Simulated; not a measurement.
**GeH₄O₄: trial inputs and their diagnosis**

Aim: try 3 inputs for GeH₄O₄ as typed, read how each ends, and find what has to change.

Program: an electronic-structure code, Gaussian basis. Level of theory: the settings change from run to run. These are calculated values, not measurements.

## 1. The geometry

An earlier PBE0-D4 in a triple-zeta def2 set relaxation fixed the geometry.

SMILES `[OH][Ge]([OH])([OH])[OH]`, 9 atoms, charge 0, spin multiplicity 1.

Atoms are counted from 1 here; the program's logs count them from 0.

Bond lengths: O1–Ge2 1.755 Å, O1–H6 0.961 Å, Ge2–O3 1.755 Å, Ge2–O4 1.755 Å, Ge2–O5 1.755 Å, O3–H7 0.961 Å, O4–H8 0.961 Å, O5–H9 0.961 Å. Angles: Ge2–O1–H6 112.0°, O1–Ge2–O3 116.3°, O1–Ge2–O4 106.1°, O1–Ge2–O5 106.2°, O3–Ge2–O4 106.2°, O3–Ge2–O5 106.2°, O4–Ge2–O5 116.3°, Ge2–O3–H7 112.0°, Ge2–O4–H8 112.0°, Ge2–O5–H9 112.0°.

As a file:

```mol
GeH4O4
  3D, bonds by distance, orders not assigned

  9  8  0  0  0  0  0  0  0  0999 V2000
   -0.1197    1.5135   -0.8806 O   0  0
    0.0001   -0.0001    0.0000 Ge  0  0
    1.4888   -0.9063   -0.2084 O   0  0
   -1.2858   -1.0251   -0.6137 O   0  0
   -0.0831    0.4179    1.7028 O   0  0
   -0.4921    1.3903   -1.7578 H   0  0
    2.1575   -0.6514    0.4327 H   0  0
   -1.0742   -1.9583   -0.5266 H   0  0
   -0.5914    1.2195    1.8516 H   0  0
  1  2  8  0
  2  3  8  0
  2  4  8  0
  2  5  8  0
  1  6  8  0
  3  7  8  0
  4  8  8  0
  5  9  8  0
M  END
```

## 2. Attempt 1

Contents of in.yaml:

```yaml
crystal:
  periodic: [false, false, false]
  atoms:
    - {symbol: O, position_ang: [-0.119744, 1.513506, -0.880634]}
    - {symbol: Ge, position_ang: [0.000079, -0.000093, 0.000029]}
    - {symbol: O, position_ang: [1.488774, -0.906312, -0.208440]}
    - {symbol: O, position_ang: [-1.285849, -1.025086, -0.613669]}
    - {symbol: O, position_ang: [-0.083065, 0.417853, 1.702781]}
    - {symbol: H, position_ang: [-0.492129, 1.390323, -1.757794]}
    - {symbol: H, position_ang: [2.157538, -0.651431, 0.432696]}
    - {symbol: H, position_ang: [-1.074189, -1.958289, -0.526585]}
    - {symbol: H, position_ang: [-0.591426, 1.219529, 1.851606]}
basis:
  gaussian: {orbitals: def2-TZVP}
hamiltonian: {xc: {name: HF}}
correlation: {method: mp2, frozen_orbitals: {O: 9}}
output: {forces: true}
```

Command:

```console
> dft run in.yaml --threads 4 --pin off --events-out ev --progress --plain --max-ram 10444MiB
```

Standard output:

```text
Functional definition: HF
  name "HF"
  cite "Fock, Z. Phys. 61, 126 (1930) doi:10.1007/BF01340294"
  parent pbe
  exchange = exact_x
  correlation = 0
Error: "frozen_orbitals" has no count for Ge
```

Wall time 0.05 s (4 threads of Arm Neoverse V2, shared host).

**Diagnosis.** The program refused the input. Frozen orbitals are typed for one element alone, and the program wants a count for each. Fix: leave frozen_orbitals out, or give every element a count that its core really has.

## 3. Attempt 2

Contents of in.yaml:

```yaml
crystal:
  periodic: [false, false, false]
  atoms:
    - {symbol: O, position_ang: [-0.071846, 1.059454, -0.616444]}
    - {symbol: Ge, position_ang: [0.000048, -0.000065, 0.000018]}
    - {symbol: O, position_ang: [0.893265, -0.543787, -0.125064]}
    - {symbol: O, position_ang: [-0.771509, -0.615051, -0.368202]}
    - {symbol: O, position_ang: [-0.049839, 0.250712, 1.191946]}
    - {symbol: H, position_ang: [-0.344491, 0.834194, -1.054676]}
    - {symbol: H, position_ang: [1.510276, -0.456002, 0.259618]}
    - {symbol: H, position_ang: [-0.644513, -1.174973, -0.315951]}
    - {symbol: H, position_ang: [-0.413998, 0.853670, 1.110963]}
basis:
  gaussian: {orbitals: aug-cc-pVDZ}
hamiltonian: {xc: {name: r2SCAN0}, dispersion: d4}
output: {forces: true}
```

Same command.

Standard output:

```text
Functional definition: r2SCAN0
  name "r2SCAN0"
  cite "Bursch, Neugebauer, Ehlert & Grimme, J. Chem. Phys. 156, 134105 (2022) doi:10.1063/5.0086040"
  cite "Furness, Kaplan, Ning, Perdew & Sun, J. Phys. Chem. Lett. 11, 8208 (2020) doi:10.1021/acs.jpclett.0c02405"
  cite "Furness, Kaplan, Ning, Perdew & Sun, J. Phys. Chem. Lett. 11, 9248 (2020) doi:10.1021/acs.jpclett.0c03077"
  parent r2scan
  parameter a = 0.25
  parameter k0 = 0.174
  parameter k1 = 0.065
  parameter a1 = 4.9479
  exchange = (1 - a)*r2scan_x(k0 = k0, k1 = k1, a1 = a1) + a*exact_x
  correlation = r2scan_c
1471 factors; their error is unknown
mean field evaluation 1: about -64607.9753 eV, gradient 1.4e2 eV
mean field evaluation 2: about -64506.4718 eV, gradient 2.6e2 eV
mean field evaluation 4: about -64636.7637 eV, gradient 1.0e1 eV
mean field evaluation 8: about -64636.9768 eV, gradient 1.7e-1 eV
mean field evaluation 16: about -64637.2364 eV, gradient 2.8e-4 eV
mean field -64637.23641996 eV, -2375.3746257412 hartree, gradient 1.0e-5 eV, S^2 0.000000; 0 other end points of the search recorded, 0 dependent functions left out
the calculation of the forces begins
reference -64637.23643557 eV, -2375.3746263148 hartree; 34, 34 occupied and 130, 130 virtual orbitals, 1471 factors
Total energy: -64637.29098473 eV, -2375.3766309596 hartree
Atom 0 at    -0.071846     1.059454    -0.616444 Å, force    44.814834   111.601891    38.469639 eV/Å
Atom 1 at     0.000048    -0.000065     0.000018 Å, force    -9.771465   116.712915    46.116702 eV/Å
Atom 2 at     0.893265    -0.543787    -0.125064 Å, force   145.185017  -100.048876   -35.643470 eV/Å
Atom 3 at    -0.771509    -0.615051    -0.368202 Å, force  -162.535810   -23.676994   -74.014717 eV/Å
Atom 4 at    -0.049839     0.250712     1.191946 Å, force    10.190696    -6.085983    88.698021 eV/Å
Atom 5 at    -0.344491     0.834194    -1.054676 Å, force   -51.345004   -35.547851   -85.152780 eV/Å
Atom 6 at     1.510276    -0.456002     0.259618 Å, force    25.585274     0.930622    13.071278 eV/Å
Atom 7 at    -0.644513    -1.174973    -0.315951 Å, force    15.659256   -94.079928     5.883703 eV/Å
Atom 8 at    -0.413998     0.853670     1.110963 Å, force   -17.782798    30.194205     2.571624 eV/Å
Dipole moment:     0.065711    -0.146145    -0.076726 e Å
```

Wall time 4.4 s (4 threads of Arm Neoverse V2, shared host); peak memory 0.52 GiB.

**Diagnosis.** It ended without an error, which proves nothing about the input. The geometry is squeezed well below its size. The shortest distance is 0.56 Å (O1–H6), against 0.96 Å in the relaxed molecule. Its energy is no property of the relaxed molecule. Fix: use the relaxed coordinates.

## 4. Attempt 3

Contents of in.yaml:

```yaml
crystal:
  periodic: [false, false, false]
  atoms:
    - {symbol: O, position_ang: [-0.119744, 1.513506, -0.880634]}
    - {symbol: Ge, position_ang: [0.000079, -0.000093, 0.000029]}
    - {symbol: O, position_ang: [1.488774, -0.906312, -0.208440]}
    - {symbol: O, position_ang: [-1.285849, -1.025086, -0.613669]}
    - {symbol: O, position_ang: [-0.083065, 0.417853, 1.702781]}
    - {symbol: H, position_ang: [-0.492129, 1.390323, -1.757794]}
    - {symbol: H, position_ang: [2.157538, -0.651431, 0.432696]}
    - {symbol: H, position_ang: [-1.074189, -1.958289, -0.526585]}
    - {symbol: H, position_ang: [-0.591426, 1.219529, 1.851606]}
basis:
  gaussian: {orbitals: def2-SVP}
magnetization: {spin_polarized: true, initial_magnetization: 1}
hamiltonian: {xc: {name: B97}}
output: {forces: true}
```

The command is unchanged.

Standard output:

```text
Error: a molecule whose nuclei and cores have a total charge of 68 cannot have a net charge of 0 together with 1 unpaired electrons
```

Run time: 0.05 s. Hardware: 4 threads of Arm Neoverse V2, shared host.

What is wrong: The program refused the input. The number of unpaired electrons doesn't fit the electron count. To mend it, make charge and initial_magnetization agree: an even electron count takes an even number of unpaired electrons.

## 5. How the tries ended

```tsv
attempt	level	ended	cause	time
1	MP2/def2-TZVP	refused	frozen orbitals are typed for one element alone, and the program wants a count for each	0.05 s
2	r2SCAN0/aug-cc-pVDZ	converged	the geometry is squeezed well below its size	4.4 s
3	B97/def2-SVP	refused	the number of unpaired electrons doesn't fit the electron count	0.05 s
```

2 refused, 1 converged. A refusal costs next to no computing time. The dangerous case is the input that converges on a wrong geometry, charge, spin, basis or grid: often only a look at the input shows it.
